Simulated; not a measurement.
# InSe: from the listed structure to its properties, part 3 of 4

The task, for InSe: relax cell and atoms and compute bands, density of states and charges.

DFT PBEsol, scalar-relativistic, plane waves, PAW. The steps go on from the part before.

## 4. Relaxing again on a mesh for the new cell

File input.yaml:

```yaml
crystal:
  lattice:
    - [4.0083553013, 0.0, 0.0]
    - [-2.0041776507, 3.4713375183, 0.0]
    - [0.0, 0.0, 16.8662894687]
  atoms:
    - { symbol: In, position: [0.0, 0.0, 0.5823131418] }
    - { symbol: In, position: [0.0, 0.0, 0.4176868582] }
    - { symbol: In, position: [0.3333333333, 0.6666666667, 0.9176933171] }
    - { symbol: In, position: [0.3333333333, 0.6666666667, 0.0823066829] }
    - { symbol: Se, position: [0.6666666667, 0.3333333333, 0.8419436797] }
    - { symbol: Se, position: [0.6666666667, 0.3333333333, 0.1580563203] }
    - { symbol: Se, position: [0.3333333333, 0.6666666667, 0.6580510013] }
    - { symbol: Se, position: [0.3333333333, 0.6666666667, 0.3419489987] }
basis:
  ecutwfc: 420
kpoints:
  mp_grid: { grid: [12, 12, 2] }
hamiltonian:
  xc: pbesol
scf:
  occupations: { method: gaussian, width: 0.02 }
output:
  forces: true
  stress: true
  eigenvalues: true
relax:
  adjacent_minimum: "off"
  f_tol: 0.005
  max_steps: 80
  cell: { stress_tol: 0.05 }
```

On the command line:

```sh
> dft run input.yaml --threads 4 --pin off --max-ram 10240MiB --backend cpu --events-out ev --progress --plain --runs-dir out
```

Standard output:

```text
Warning: RAYON_NUM_THREADS=4 ignored (pool sized by the plan → 4); use --threads N
Engine: dft, x86_64-unknown-linux-gnu
Pseudopotentials: kind: paw
Pseudopotential: In, paw, valence charge 13, recommended cutoff 420 eV (normal), In.paw
Pseudopotential: Se, paw, valence charge 16, recommended cutoff 420 eV (normal), Se.paw
Functional definition: PBEsol
  exchange = pbesol_x
  correlation = pbesol_c
Crystal: 8 atoms, lattice volume = 234.684 Å³
Basis set: ecut = 420 eV, 4629 PW (Γ), exchange–correlation on 54×54×240 points (8 copies of the dense FFT grid, shifted against one another)
Bands: 70, of which v1, the nominal top of the filled ones, is band 58 counted from 1 (57 counted from 0)
Symmetry: 12 space group operations
Space group: P-6m2 (ITA 187), of the structure as read, at distance tolerance 6.2e-5 Å
k-points: 38 of 288 (time reversal used)
Non-local potential: In, projectors of the file, l = 0: 2, l = 1: 2, l = 2: 2, l = 3: 2
Non-local potential: Se, projectors of the file, l = 0: 2, l = 1: 2, l = 2: 3, l = 3: 1
PAW form: soft (Blöchl's): semilocal exchange-correlation on the pseudo side does not see the compensation charge
PAW frozen core: In, regenerated for the run's functional, and the local potential with it (the file was generated under x = pbe(κ = 0.804, μ = 0.2195149727645171), c = pbe(β = 0.06672455060314922))
PAW frozen core: Se, regenerated for the run's functional, and the local potential with it (the file was generated under x = pbe(κ = 0.804, μ = 0.2195149727645171), c = pbe(β = 0.06672455060314922))
PAW one-centre angular grid: In, 590 points (default); XC on 64 Gauss nodes
PAW one-centre angular grid: Se, 590 points (default); XC on 64 Gauss nodes
Initial density: superposition of atomic densities (neutral atoms: chi_scale 0, normalization atom), corrected by the library's trained network
Initial wavefunctions: pseudopotential atomic-orbital guess
Functional: x = pbesol(κ = 0.804, μ = 0.12345679012345678), c = pbesol(β = 0.046)
SCF iter   1: F=—  HF=-43802.341474 eV  |F-HF|=—  |Δ(HF+E_count)|=         —  Δρ=4.29e-3  dr2=9.08e-2  ethr=1.77e-3  ⟨swp⟩=6.3  Hψ=10605  notcnv=0  defer=2
preconditioner: auto → Resta (q_TF=auto, 2.426 Å⁻¹)  ε∞=3.3  [insulator: Δε(μ)=0.356 eV  Ē_g=13.858 eV  σ=0.020 eV  W_gap=1.00  n_scr=66 (ndim 8)  ℏωp=21.1 eV  f_vac=0.089  D(μ)=0.00/eV (n_scr^D=0)  ε∞_Penn≈3.3]
SCF iter   2: F=—  HF=-43802.320492 eV  |F-HF|=—  |Δ(HF+E_count)|=   2.10e-2  Δρ=1.45e-3  dr2=5.38e-3  ethr=7.82e-5  ⟨swp⟩=2.9  Hψ=3855  notcnv=0  defer=283
SCF iter   3: F=—  HF=-43802.319835 eV  |F-HF|=—  |Δ(HF+E_count)|=   6.56e-4  Δρ=6.43e-4  dr2=1.19e-3  ethr=4.64e-6  ⟨swp⟩=2.1  Hψ=3753  notcnv=0  defer=283
SCF iter   4: F=—  HF=-43802.319979 eV  |F-HF|=—  |Δ(HF+E_count)|=   1.43e-4  Δρ=1.82e-4  dr2=1.03e-4  ethr=1.03e-6  ⟨swp⟩=2.0  Hψ=2925  notcnv=0  defer=283
SCF iter   5: F=—  HF=-43802.320041 eV  |F-HF|=—  |Δ(HF+E_count)|=   6.25e-5  Δρ=4.27e-5  dr2=4.79e-6  ethr=8.88e-8  ⟨swp⟩=2.0  Hψ=3078  notcnv=0  defer=283
SCF iter   6: F=—  HF=-43802.320085 eV  |F-HF|=—  |Δ(HF+E_count)|=   4.37e-5  Δρ=9.98e-6  dr2=3.65e-7  ethr=4.13e-9  ⟨swp⟩=2.0  Hψ=4349  notcnv=0  defer=283
SCF iter   7: F=—  HF=-43802.320085 eV  |F-HF|=—  |Δ(HF+E_count)|=   2.81e-7  Δρ=4.21e-6  dr2=1.08e-7  ethr=8.62e-11  ⟨swp⟩=9.6  Hψ=12688  notcnv=0
SCF iter   8: F=-43802.320085 eV  HF=-43802.320085 eV  |F-HF|=8.16e-9  |Δ(HF+E_count)|=   2.08e-8  Δρ=1.55e-6  dr2=1.14e-8  ethr=8.62e-11  ⟨swp⟩=4.4  Hψ=9389  notcnv=0
SCF 1 converged in 8 iterations: F = -43802.320085 eV  dr2 = 1.14e-8
relax step   1: F+E_penalty+E_count = -43802.32008527 eV  Δ(F+E_penalty+E_count) = +0.000e0 eV  max|allowed force component| = 7.071e-4 eV/Å  Δτ_max = 0.0000 Å  P = -0.003 GPa  Ω = 234.684 Å³  (8 SCF iters, dr2 threshold 1.00e-7 eV, accepted)
Initial density: handed on by an earlier stage of this run
Initial wavefunctions: pseudopotential atomic-orbital guess (no wavefunctions were taken with the density)
iter 1 solved again at ethr=1.58e-8 eV; its pass at ethr=3.10e-3 eV (dr2=1.83e-5 eV) is discarded
SCF iter   1: F=—  HF=-43802.320045 eV  |F-HF|=—  |Δ(HF+E_count)|=         —  Δρ=1.55e-6  dr2=1.13e-8  ethr=1.58e-8  ⟨swp⟩=3.1  Hψ=18594  notcnv=0
preconditioner: auto → Resta (q_TF=auto, 2.426 Å⁻¹)  ε∞=3.3  [insulator: Δε(μ)=0.370 eV  Ē_g=13.890 eV  σ=0.020 eV  W_gap=1.00  n_scr=66 (ndim 8)  ℏωp=21.1 eV  f_vac=0.078  D(μ)=0.00/eV (n_scr^D=0)  ε∞_Penn≈3.3]
SCF iter   2: F=—  HF=-43802.320085 eV  |F-HF|=—  |Δ(HF+E_count)|=   3.99e-5  Δρ=9.12e-7  dr2=2.95e-9  ethr=9.76e-12  ⟨swp⟩=2.1  Hψ=4693  notcnv=0
SCF iter   3: F=—  HF=-43802.320085 eV  |F-HF|=—  |Δ(HF+E_count)|=   5.21e-9  Δρ=5.11e-7  dr2=1.10e-9  ethr=2.54e-12  ⟨swp⟩=2.0  Hψ=3239  notcnv=0
SCF iter   4: F=-43802.320085 eV  HF=-43802.320085 eV  |F-HF|=0.00e0  |Δ(HF+E_count)|=   2.90e-9  Δρ=1.05e-7  dr2=4.27e-11  ethr=1.00e-12  ⟨swp⟩=3.1  Hψ=10508  notcnv=0
SCF 2 converged in 4 iterations: F = -43802.320085 eV  dr2 = 4.27e-11
relax step   2: F+E_penalty+E_count = -43802.32008528 eV  Δ(F+E_penalty+E_count) = -6.577e-9 eV  max|allowed force component| = 6.905e-4 eV/Å  Δτ_max = 0.0000 Å  P = -0.003 GPa  Ω = 234.684 Å³  stress off target by 4.31e-3 GPa  SCF on the basis re-selected at this cell (its energy is not comparable with the rows above)  (4 SCF iters)
basis re-selected at this cell: Δ(F+E_penalty+E_count) = -6.577e-9 eV, ΔP = +0.000 GPa vs the last step (what re-selecting the basis moved, of the pressure what is left beyond the Pulay correction that the steps carried, after the strain that the cell walked since its last selection, with what the two solves' SCF thresholds leave and, on support functions, any second-order correction that the steps lacked; it is no measure of the basis error at this ecutwfc). This SCF's stress stands 4.31e-3 GPa from its target on what of the cell is left free (relax.cell.stress_tol is 5.00e-2 GPa) and its largest allowed force component is 6.90e-4 eV/Å (relax.f_tol is 5.00e-3 eV/Å): within both
SCF converged after 4 iterations
Free energy (F): -43802.320085 eV
Harris-Foulkes:  -43802.320085 eV  (|F-HF|=0.00e0)
Internal energy: -43802.320085 eV  (E = F + TS)
E sigma→0 (E₀):  -43802.320085 eV
Fermi energy:    7.266013 eV
--- Per-component energies (eV) ---
  E_band       = -1846.792169
  E_kinetic    = 1446.208134
  E_local      = -15854.768117  (includes V_loc(G=0)·N_el)
  E_nonlocal   = -896.879755
  E_hartree    = 7294.842700
  E_xc         = -1265.797183
  E_vxc        = -789.985645  (∫ρ·V_xc dr)
  E_paw        = -23808.205844  (= ΣΔE_a)
  E_vpaw       = -341.049907  (= ΣTr[D̂ρ^β])
  E_aug_tail   = -0.002311  (compensation charges beyond the density's cutoff)
  E_ewald      = -10722.695120
  E_core_change = 4.977412  (= ΣΔE_core)
  E_smearing   = -0.000000  (= −TS)
  E_closure    = 0.000000  (closes the sum)
  Σ components = -43802.320085   (vs F -43802.320085, Δ=0.00e0)
--- Forces (eV/Å), atoms counted from 1 ---
  atom   1  In     0.00000000     0.00000000    -0.00050615
  atom   2  In     0.00000000     0.00000000     0.00050615
  atom   3  In     0.00000000     0.00000000     0.00055341
  atom   4  In     0.00000000     0.00000000    -0.00055341
  atom   5  Se    -0.00000000    -0.00000000     0.00066930
  atom   6  Se    -0.00000000    -0.00000000    -0.00066930
  atom   7  Se    -0.00000000    -0.00000000    -0.00069048
  atom   8  Se    -0.00000000    -0.00000000     0.00069048
  max |Σ_I F_I| component: 1.39e-17 eV/Å
--- Stress (GPa, compression-positive) ---
       -0.004313      -0.000000       0.000000
       -0.000000      -0.004313       0.000000
        0.000000       0.000000      -0.000568
  P = ⅓ Tr σ = -0.0031 GPa (-0.031 kbar)
--- Band table (eV; the first three rows and the last of 38) ---
  k-point 0: bands = ["-40.4162", "-40.4162", "-40.4162", "-40.4162", "-40.4141", "-40.4141", "-40.4141", "-40.4141", "-40.3886", "-40.3886", "-40.3886", "-40.3886", "-40.3861", "-40.3861", "-40.3861", "-40.3861", "-40.3782", "-40.3782", "-40.3756", "-40.3756", "-7.6678", "-7.6624", "-7.4688", "-7.4688", "-7.4631", "-7.4631", "-7.3788", "-7.3788", "-7.3732", "-7.3732", "-7.3693", "-7.3693", "-7.3637", "-7.3637", "-7.1856", "-7.1856", "-7.1826", "-7.1800", "-7.1800", "-7.1718", "-6.4418", "-6.2874", "-6.1991", "-6.0378", "0.7164", "1.0465", "2.7804", "3.6563", "5.5528", "5.7403", "5.7403", "5.8145", "5.8145", "5.8965", "5.8965", "5.9776", "5.9776", "7.0809", "7.4511", "8.7285", "9.0996", "9.1703", "11.3222", "11.3222", "11.4021", "11.4021", "12.3250", "12.5616", "12.5616", "12.6842"]
  k-point 1: bands = ["-40.4162", "-40.4162", "-40.4162", "-40.4162", "-40.4141", "-40.4141", "-40.4141", "-40.4141", "-40.3886", "-40.3886", "-40.3886", "-40.3886", "-40.3861", "-40.3861", "-40.3861", "-40.3861", "-40.3782", "-40.3782", "-40.3756", "-40.3756", "-7.6678", "-7.6624", "-7.4688", "-7.4688", "-7.4631", "-7.4631", "-7.3788", "-7.3788", "-7.3732", "-7.3732", "-7.3693", "-7.3693", "-7.3637", "-7.3637", "-7.1856", "-7.1856", "-7.1800", "-7.1800", "-7.1797", "-7.1750", "-6.3876", "-6.3868", "-6.0964", "-6.0952", "0.8608", "0.8636", "3.1850", "3.1905", "5.7668", "5.7668", "5.7703", "5.7703", "5.9440", "5.9440", "5.9478", "5.9478", "6.1586", "6.1899", "8.2241", "8.2820", "9.1497", "9.1668", "11.3577", "11.3577", "11.3637", "11.3637", "12.5402", "12.5871", "12.6199", "12.6199"]
  k-point 2: bands = ["-40.4162", "-40.4162", "-40.4162", "-40.4162", "-40.4141", "-40.4141", "-40.4140", "-40.4140", "-40.3886", "-40.3886", "-40.3886", "-40.3886", "-40.3861", "-40.3861", "-40.3861", "-40.3861", "-40.3782", "-40.3782", "-40.3756", "-40.3756", "-7.6677", "-7.6623", "-7.4976", "-7.4907", "-7.4677", "-7.4620", "-7.4152", "-7.4075", "-7.3736", "-7.3714", "-7.3680", "-7.3658", "-7.3656", "-7.3600", "-7.2149", "-7.2076", "-7.1862", "-7.1806", "-7.1382", "-7.1328", "-6.3607", "-6.2134", "-6.1256", "-5.9700", "0.7665", "1.0714", "2.8132", "3.5438", "5.1757", "5.3833", "5.3871", "5.6216", "5.6405", "5.7247", "5.8167", "5.9050", "5.9091", "7.0349", "7.9883", "8.9330", "9.4951", "9.5288", "10.9624", "11.0073", "11.3896", "11.4864", "12.1321", "12.3671", "12.4955", "12.7017"]
  k-point 37: bands = ["-40.4160", "-40.4160", "-40.4160", "-40.4160", "-40.4139", "-40.4139", "-40.4139", "-40.4139", "-40.3887", "-40.3887", "-40.3887", "-40.3887", "-40.3862", "-40.3862", "-40.3862", "-40.3862", "-40.3781", "-40.3781", "-40.3755", "-40.3755", "-7.8003", "-7.7952", "-7.7036", "-7.6987", "-7.6023", "-7.5968", "-7.4908", "-7.4852", "-7.3696", "-7.3640", "-7.3284", "-7.3227", "-7.3169", "-7.3112", "-7.2236", "-7.2186", "-7.2181", "-7.2130", "-7.0134", "-7.0082", "-4.9647", "-4.9621", "-4.8940", "-4.8914", "0.8241", "0.8336", "1.5842", "1.6010", "3.0789", "3.1286", "3.3646", "3.4366", "4.4956", "4.5777", "4.6936", "4.9913", "5.2176", "5.4950", "8.6778", "8.8843", "9.3950", "9.6162", "10.1845", "10.4944", "11.2086", "11.6407", "12.7644", "12.8110", "13.5932", "13.6408"]
--- Relaxed structure (1 steps of the walk, 1 accepted, 1 SCFs on fresh bases) ---
  F+E_penalty+E_count = -43802.32008528 eV   max|allowed force component| = 6.905e-4 eV/Å   (the final SCF, on the basis selected at the relaxed cell)
  cell:  # Å, volume = 234.6835 Å³
    - [4.008355301288552, 2.8867469577308338e-11, 0.0]
    - [-2.004177650669276, 3.47133751829548, 0.0]
    - [0.0, 0.0, 16.8662894687]
  atoms:
    - { symbol: In, position: [-1.8503717076008884e-17, -3.238150488543893e-17, 0.5823131418] }
    - { symbol: In, position: [-1.8503717076008884e-17, -3.238150488543893e-17, 0.4176868582] }
    - { symbol: In, position: [0.3333333333333333, 0.6666666666666667, 0.9176933171] }
    - { symbol: In, position: [0.3333333333333333, 0.6666666666666667, 0.0823066829] }
    - { symbol: Se, position: [0.6666666666666667, 0.33333333333333337, 0.8419436797000001] }
    - { symbol: Se, position: [0.6666666666666667, 0.33333333333333337, 0.1580563203] }
    - { symbol: Se, position: [0.3333333333333333, 0.6666666666666667, 0.6580510013] }
    - { symbol: Se, position: [0.3333333333333333, 0.6666666666666667, 0.3419489987] }
```

Wall time 16 s (4 threads of Intel Xeon 6975P-C (Granite Rapids), shared host); peak memory 0.97 GiB.

Relaxation path:

| step | energy from step 1 (eV/cell) | largest force component (eV/Å) | pressure (GPa) | volume (Å³) |
| --- | --- | --- | --- | --- |
| 1 | 0.0000 | 0.0007 | 0.00 | 234.68 |
| 2 | 0.0000 | 0.0007 | 0.00 | 234.68 |

Step 1 is the start. Step 2 repeats the geometry before it on a plane-wave basis chosen anew for that cell, so its energy need not be comparable with the rows above.

|  | before | after | change |
| --- | --- | --- | --- |
| a (Å) | 4.008 | 4.008 | 0.0 % |
| b (Å) | 4.008 | 4.008 | 0.0 % |
| c (Å) | 16.866 | 16.866 | 0.0 % |
| volume (Å³/atom) | 29.34 | 29.34 | 0.0 % |
| shortest distance (Å) | 2.643 | 2.643 | 0.0 % |
| space group (0.01 Å) | P-6m2 | P-6m2 | same |

Forces and stress were held to the start's 12 operations: a distortion of lower symmetry was not tested.

(Continued in part 4 of 4.)
